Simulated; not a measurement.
Program: an electronic-structure code.

Input file:

```yaml
crystal:
  lattice:
    - [-4.1929, -4.1929, 0.0]
    - [4.1929, -4.1929, 0.0]
    - [0.0, 0.0, 5.3408]
  atoms:
    - { symbol: Si, position: [0.49956957, 0.50061945, 0.0037846] }
    - { symbol: O, position: [0.20631895, 0.50066053, -0.01617353] }
    - { symbol: O, position: [-0.00031866, 0.1846041, 0.25165029] }
    - { symbol: O, position: [0.79291032, 0.50063, -0.01634679] }
    - { symbol: O, position: [-0.00037228, 0.8166982, 0.25165272] }
    - { symbol: Si, position: [0.49972821, 0.50062536, 0.49945004] }
    - { symbol: Si, position: [-0.00025946, 0.50065773, 0.75167063] }
    - { symbol: O, position: [0.20640898, 0.50067601, 0.51954556] }
    - { symbol: O, position: [-0.00027102, 0.19391585, 0.75164392] }
    - { symbol: O, position: [0.79306117, 0.50064309, 0.51953901] }
    - { symbol: O, position: [-0.00028846, 0.80738457, 0.7516426] }
    - { symbol: Si, position: [-0.00033687, 0.00065573, 0.00118728] }
    - { symbol: Si, position: [0.4997028, 0.00063188, 0.2516213] }
    - { symbol: O, position: [0.69282905, 0.00062376, 3.904e-05] }
    - { symbol: O, position: [0.49969986, 0.69636089, 0.25163027] }
    - { symbol: O, position: [0.30652445, 0.00062051, 7.15e-05] }
    - { symbol: O, position: [0.4996982, 0.3049014, 0.25163685] }
    - { symbol: Si, position: [-0.00027197, 0.00065276, 0.50210467] }
    - { symbol: Si, position: [0.49968777, 0.00065831, 0.75163535] }
    - { symbol: O, position: [0.69286201, 0.00061967, 0.50320952] }
    - { symbol: O, position: [0.49965076, 0.69938218, 0.75162252] }
    - { symbol: O, position: [0.30655568, 0.00061566, 0.50319074] }
    - { symbol: O, position: [0.49963286, 0.30188875, 0.75161791] }
basis:
  ecutwfc: 420.0
kpoints:
  mp_grid: { grid: [2, 2, 2] }
hamiltonian:
  xc: pbe
  dispersion: d3bj
  pseudopotentials: { kind: paw, paw: { folder: soft_1 } }
scf:
  occupations: { method: fermi_dirac, width: 0.05 }
  lower_state_search: "off"
  max_iter: 88
neb:
  images: 6
  f_tol: 0.05
  max_iterations: 8
  order_check: false
  climbing: immediate
  final_atoms:
    - { symbol: Si, position: [0.5, 0.5, -0.00216972] }
    - { symbol: O, position: [0.20670745, 0.5, 0.01789006] }
    - { symbol: O, position: [0.0, 0.19328266, 0.25] }
    - { symbol: O, position: [0.79329255, 0.5, 0.01789006] }
    - { symbol: O, position: [0.0, 0.80671734, 0.25] }
    - { symbol: Si, position: [0.5, 0.5, 0.50216972] }
    - { symbol: Si, position: [0.0, 0.5, 0.25] }
    - { symbol: O, position: [0.20670745, 0.5, 0.48210994] }
    - { symbol: O, position: [0.0, 0.18392003, 0.75] }
    - { symbol: O, position: [0.79329255, 0.5, 0.48210994] }
    - { symbol: O, position: [0.0, 0.81607997, 0.75] }
    - { symbol: Si, position: [0.0, 0.0, 0.00048675] }
    - { symbol: Si, position: [0.5, 0.0, 0.25] }
    - { symbol: O, position: [0.69314351, 0.0, 0.001618] }
    - { symbol: O, position: [0.5, 0.69873105, 0.25] }
    - { symbol: O, position: [0.30685649, 0.0, 0.001618] }
    - { symbol: O, position: [0.5, 0.30126895, 0.25] }
    - { symbol: Si, position: [0.0, 0.0, 0.49951325] }
    - { symbol: Si, position: [0.5, 0.0, 0.75] }
    - { symbol: O, position: [0.69314351, 0.0, 0.498382] }
    - { symbol: O, position: [0.5, 0.69573934, 0.75] }
    - { symbol: O, position: [0.30685649, 0.0, 0.498382] }
    - { symbol: O, position: [0.5, 0.30426066, 0.75] }
  optimiser: cg
```

Launched with:

```bash
$ dft run input.yaml --threads 1 --pin off --max-ram 3072MiB --backend cpu --events-out ev --progress --plain --runs-dir out
```

Task: What does the program answer?

Result: The program refused the input.

```
Error: YAML parse error: error: line 72 column 14: unknown variant `cg`, expected one of quadratic_models, fire, lbfgs
  --> <input>:72:14
   |
70 |     - { symbol: O, position: [0.30685649, 0.0, 0.498382] }
71 |     - { symbol: O, position: [0.5, 0.30426066, 0.75] }
72 |   optimiser: cg
   |              ^ unknown variant `cg`, expected one of quadratic_models, fire, lbfgs
73 | checkpoint: { write: ck, compress: false, write_wavefunctions: false, write_ev…
```

The PBE-D3(BJ) path search behind this (23 atoms in its input) lasted 0.03 s of wall time on one thread of Arm Neoverse V1. The host was shared, and the program was a development build.
